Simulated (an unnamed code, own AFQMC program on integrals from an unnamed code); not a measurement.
# WSi (quintet): AFQMC on the coupled-cluster ladder, def2-TZVP, part 2 of 2

unnamed code, Gaussian basis, and an in-house AFQMC program on its integrals; all values are calculated; def2-TZVP, frozen cores.

## (8) wB97M-V (unrestricted)

Input file in.yaml:

```yaml
crystal:
  periodic: [false, false, false]
  atoms:
    - {symbol: W, position_ang: [0.000000, 0.000000, 0.000000]}
    - {symbol: Si, position_ang: [0.000000, 0.000000, 2.328000]}
basis:
  gaussian: {orbitals: def2-TZVP}
magnetization: {spin_polarized: true, initial_magnetization: 4}
hamiltonian: {xc: {name: wB97M-V}}
output: {orbitals: {seedname: orbitals}}
```

On the command line:

```bash
dft run in.yaml --threads 1 --pin off --events-out ev --progress --plain --max-ram 5632MiB --backend cpu
```

The log of the run, cut to the lines that bear on the results:

```text
Functional definition: wB97M-V
  name "wB97M-V"
  cite "Mardirossian & Head-Gordon, J. Chem. Phys. 144, 214110 (2016) doi:10.1063/1.4952647"
  cite "Becke, J. Chem. Phys. 107, 8554 (1997) doi:10.1063/1.475007"
  cite "Vydrov & Van Voorhis, J. Chem. Phys. 133, 244103 (2010) doi:10.1063/1.3521275"
  # Of w^i u^j: cxij and so on, Table III.
[...]
  gx(w, u) = 1 - cx + cx01*u + cx10*w
  gss(w, u) = css00 + css04*u^4 + css10*w + css20*w^2 + css43*w^4*u^3
  gos(w, u) = cos00 + cos10*w + (cos20 + cos21*u)*w^2 + (cos60 + cos61*u)*w^6
[...]
      + integral(e_c_pw_mod_opposite_spin*gos(b97_w_opposite, b97_u_opposite)) + vv10(b, c)
620 factors; their error is unknown
129 factors; integrals over basis functions are off by at most 1.1e-4 eV
[...]
mean field -9695.21623932 eV, -356.2926251414 hartree, gradient 3.9e-5 eV, S^2 6.354093; 5 other end points of the search recorded, 0 dependent functions left out
reference -9695.21627270 eV, -356.2926263681 hartree; 16, 12 occupied and 61, 65 virtual orbitals, 620 factors
Total energy: -9695.21627270 eV, -356.2926263681 hartree
```

Run time: 15 s. Hardware: 1 thread of AMD EPYC 7R13 (Zen 3), shared host; peak memory 1.7 GiB.

From the report: ⟨S²⟩ of the determinant 6.354 (pure quintet: 6.00).

## (9) B2PLYP (unrestricted)

in.yaml: that of step 8 with these lines changed.

```diff
@@ -8,3 +8,3 @@
 magnetization: {spin_polarized: true, initial_magnetization: 4}
-hamiltonian: {xc: {name: wB97M-V}}
-output: {orbitals: {seedname: orbitals}}
+hamiltonian: {xc: {name: B2PLYP}}
+correlation: {electrons: outside_noble_gas}
```

The command is unchanged.

The log of the run, cut to the lines that bear on the results:

```text
Functional definition: B2PLYP
  name "B2PLYP"
  cite "Grimme, J. Chem. Phys. 124, 034108 (2006) doi:10.1063/1.2148954"
  cite "Becke, Phys. Rev. A 38, 3098 (1988) doi:10.1103/PhysRevA.38.3098"
  cite "Lee, Yang & Parr, Phys. Rev. B 37, 785 (1988) doi:10.1103/PhysRevB.37.785"
[...]
590 factors; integrals over basis functions are off by at most 8.8e-4 eV
[...]
mean field -9687.62705175 eV, -356.0137276424 hartree, gradient 6.6e-6 eV, S^2 6.551071; 13 other end points of the search recorded, 0 dependent functions left out
9 core orbitals not correlated: weight in the atoms' cores, before any rotation towards them, 0.999 or more for the frozen orbitals, at most 0.000 for the correlated occupied ones
reference -9687.62715962 eV, -356.0137316066 hartree; 7, 3 occupied and 61, 65 virtual orbitals, 590 factors
second order -7.28642050 eV of doubles, -0.00000000 eV of singles
Total energy: -9689.59449316 eV, -356.0860297805 hartree
```

Run time: 22 s. Hardware: 1 thread of AMD EPYC 7R13 (Zen 3), shared host; peak memory 1.7 GiB.

From the report: ⟨S²⟩ of the determinant 6.551 (pure quintet: 6.00). The determinant is far from a pure spin state, so its energy mixes those of several spin states (harmless only where they are near-degenerate, as at dissociation).

## (10) Phaseless AFQMC, CISD trial on UHF

It reads the integrals that the CCSD(T) run on this determinant wrote.

On the command line:

```bash
afqmc ham --method phaseless --trial cisd --walkers 3500 --populations 20 --least-time 60 --time-step 0.005 --steps-per-block 50 --equilibration-blocks 40 --max-blocks 4000 --target-error 0.00019 --factor-cut 1e-05 --start spin_pure --seed 7434 --release-times 0.24,0.51,0.99,1.62,2.4 --release-step 0.03 --release-every 3 --taylor-order 6
```

The log of the run:

```text
orbitals 68  electrons 7 3  factors 527 of 590
reference energy -355.22479429 Eh
CCSD correlation -0.21176041 Eh in 19 cycles, weight of the determinant in the CISD state 0.7246
energy of the start -355.391669 Eh
 block  time / (1/Eh)  mean weight  energy / Eh
     1     0.250  1.0002  -355.407911
     2     0.500  1.0003  -355.419919
     3     0.750  1.0002  -355.428644
     4     1.000  1.0001  -355.434245
     5     1.250  1.0004  -355.439063
     6     1.500  1.0003  -355.443195
     7     1.750  0.9999  -355.445437
     8     2.000  0.9998  -355.447722
     9     2.250  1.0001  -355.449730
    10     2.500  1.0000  -355.451207
    13     3.250  1.0002  -355.453484
    17     4.250  1.0001  -355.456086
    21     5.250  1.0000  -355.453783
    25     6.250  0.9997  -355.455284
    29     7.250  0.9996  -355.455806
    33     8.250  1.0000  -355.455931
    37     9.250  0.9999  -355.456676
    41    10.250  0.9999  -355.455949
    45    11.250  1.0001  -355.460981
    49    12.250  0.9999  -355.454858
    53    13.250  1.0001  -355.453993
    57    14.250  1.0002  -355.454774
    61    15.250  1.0001  -355.453074
    65    16.250  1.0000  -355.453136
    69    17.250  1.0001  -355.456025
    73    18.250  1.0002  -355.452623
    77    19.250  1.0003  -355.452573
    81    20.250  1.0001  -355.451649
    85    21.250  1.0003  -355.451925
    89    22.250  1.0000  -355.452709
    93    23.250  0.9999  -355.453236
    97    24.250  0.9998  -355.451367
   101    25.250  1.0004  -355.453619
   105    26.250  1.0001  -355.451906
   109    27.250  1.0000  -355.451775
   113    28.250  1.0002  -355.451331
   117    29.250  0.9998  -355.451763
   121    30.250  1.0000  -355.451880
   125    31.250  1.0001  -355.453288
   129    32.250  1.0001  -355.453091
   133    33.250  1.0000  -355.452084
   137    34.250  1.0001  -355.451516
   141    35.250  1.0003  -355.452543
   145    36.250  0.9996  -355.453797
   149    37.250  0.9999  -355.451489
   153    38.250  0.9996  -355.452547
   157    39.250  1.0001  -355.453349
   161    40.250  1.0003  -355.449877
   165    41.250  1.0004  -355.449608
   169    42.250  0.9999  -355.451690
error from the spread of 20 populations
released: time / (1/Eh)  energy / Eh  error  mean overlap
  0.24  -355.453916  0.000242  0.9978
  0.51  -355.454742  0.000229  0.9990
  0.99  -355.455159  0.000350  0.9990
  1.62  -355.455640  0.000338  1.0017
  2.40  -355.456335  0.000468  1.0005
energy -355.452847 +/- 0.000263 Eh
```

Hardware: 1 × NVIDIA H100 80GB HBM3 with 2 threads of AMD EPYC 7R13 (Zen 3), shared host.

Energy -9672.3647 ± 0.0072 eV. Caveats: constraint bias not in the error.

## (11) Phaseless AFQMC, single-determinant trial on UHF

It reads the integrals that the CCSD(T) run on this determinant wrote.

On the command line:

```bash
afqmc ham --method phaseless --trial hf --walkers 3500 --populations 20 --least-time 40 --time-step 0.005 --steps-per-block 20 --equilibration-blocks 160 --max-blocks 4000 --target-error 0.0009500000000000001 --factor-cut 1e-05 --start spin_pure --seed 8346 --taylor-order 6
```

The log of the run:

```text
orbitals 68  electrons 7 3  factors 527 of 590
reference energy -355.22479429 Eh
CCSD correlation -0.21176041 Eh in 19 cycles, weight of the determinant in the CISD state 0.7246
energy of the start -355.236579 Eh
 block  time / (1/Eh)  mean weight  energy / Eh
     1     0.100  1.0006  -355.271303
     2     0.200  1.0010  -355.298672
     3     0.300  1.0009  -355.321121
     4     0.400  1.0008  -355.340243
     5     0.500  1.0009  -355.354957
     6     0.600  1.0006  -355.367476
     7     0.700  1.0007  -355.379836
     8     0.800  1.0007  -355.389373
     9     0.900  1.0008  -355.397461
    10     1.000  1.0003  -355.405950
    13     1.300  1.0003  -355.418566
    19     1.900  1.0000  -355.437898
    25     2.500  1.0000  -355.444644
    31     3.100  0.9999  -355.448521
    37     3.700  1.0003  -355.456254
    43     4.300  1.0000  -355.457552
    49     4.900  1.0000  -355.453703
    55     5.500  1.0001  -355.455589
    61     6.100  0.9999  -355.460563
    67     6.700  0.9999  -355.459340
    73     7.300  0.9999  -355.458046
    79     7.900  1.0001  -355.458154
    85     8.500  0.9998  -355.448670
    91     9.100  1.0000  -355.453312
    97     9.700  0.9999  -355.445961
   103    10.300  0.9998  -355.448248
   109    10.900  1.0004  -355.455750
   115    11.500  1.0000  -355.447966
   121    12.100  0.9997  -355.446230
   127    12.700  0.9998  -355.444682
   133    13.300  1.0000  -355.445200
   139    13.900  1.0004  -355.452357
   145    14.500  1.0001  -355.450586
   151    15.100  0.9997  -355.453384
   157    15.700  1.0001  -355.450455
   163    16.300  0.9998  -355.447643
   169    16.900  1.0000  -355.448787
   175    17.500  0.9996  -355.447694
   181    18.100  1.0000  -355.448839
   187    18.700  1.0004  -355.449976
   193    19.300  0.9995  -355.452132
   199    19.900  0.9998  -355.451490
   205    20.500  0.9997  -355.451727
   211    21.100  1.0002  -355.450654
   217    21.700  0.9997  -355.450638
   223    22.300  1.0002  -355.455203
   229    22.900  1.0001  -355.449443
   235    23.500  1.0000  -355.449577
   241    24.100  1.0002  -355.448003
   247    24.700  1.0001  -355.448991
   253    25.300  0.9995  -355.446541
   259    25.900  0.9998  -355.445419
   265    26.500  1.0003  -355.451661
error from the spread of 20 populations
energy -355.449885 +/- 0.001226 Eh
```

Energy -9672.2841 ± 0.0334 eV. Caveats: constraint bias not in the error.

## (12) Free-projection AFQMC, CISD trial on UHF

It reads the integrals that the CCSD(T) run on this determinant wrote.

On the command line:

```bash
afqmc ham --method free --trial cisd --walkers 3500 --time-step 0.03 --max-blocks 4000 --target-error 0.00038 --factor-cut 1e-05 --seed 6983 --times 0,0.21,0.42,0.81,1.2,1.8,2.4,3 --taylor-order 8
```

The log of the run:

```text
orbitals 68  electrons 7 3  factors 527 of 590
reference energy -355.22479429 Eh
CCSD correlation -0.21176041 Eh in 19 cycles, weight of the determinant in the CISD state 0.7246
repeat  energy at the last time / Eh  error
    10  -355.453382  0.000377
    20  -355.453624  0.000294
time / (1/Eh)  energy / Eh  error  mean overlap
  0.00  -355.436557  0.000059  1.3803
  0.21  -355.441827  0.000088  1.3804
  0.42  -355.444991  0.000089  1.3821
  0.81  -355.448255  0.000109  1.3896
  1.20  -355.450202  0.000122  1.3937
  1.80  -355.452136  0.000222  1.4002
  2.40  -355.453068  0.000173  1.4103
  3.00  -355.453630  0.000233  1.4231
energy -355.453630 +/- 0.000233 Eh
```

Energy -9672.3860 ± 0.0063 eV. The run doesn't count as converged. Caveats: remainder of the start not in the error; start not forgotten; start is not spin pure.

## (13) All levels side by side

On the UHF determinant, counted from CCSDT(Q) (a yardstick, not exact):

```
                                                              level  energy (eV)  from CCSDT(Q) (meV)  statistical error (meV)
                                                                 HF   -9666.1591              +6320.7                                  
                                                                MP2   -9670.9527              +1527.0                                  
                                                               CCSD   -9671.9214               +558.4                                  
                                                            CCSD(T)   -9672.3168               +163.0                                  
                                                           CCSDT(Q)   -9672.4797                  0.0                                  
              Phaseless AFQMC, CISD trial, step 0.005, 3500 walkers   -9672.3647               +115.0                      7.2
Phaseless AFQMC, single-determinant trial, step 0.005, 3500 walkers   -9672.2841               +195.6                     33.4
```

The functionals' totals stand on their own zeros and serve differences with other points: PBE -9695.803 eV; r2SCAN -9698.928 eV; PBE0 -9695.014 eV; B3LYP -9699.615 eV; wB97M-V -9695.216 eV; B2PLYP -9689.594 eV.

## (14) What came out

This closing draws on all 2 parts.

| quantity | value |
| --- | --- |
| CCSD(T) on UHF from CCSDT(Q) | +163.0 meV |
| Phaseless AFQMC, CISD trial on UHF from CCSDT(Q) | +115.0 ± 7.2 meV |
| Phaseless AFQMC, single-determinant trial on UHF from CCSDT(Q) | +195.6 ± 33.4 meV |

**Reading.** On UHF the phaseless walk with the CISD trial lies +115.0 meV from CCSDT(Q), 16 times its error bar. Error bars are statistical and leave out the constraint, the time step and what remains of the start. W carries a core potential, and spin-orbit coupling is left out.
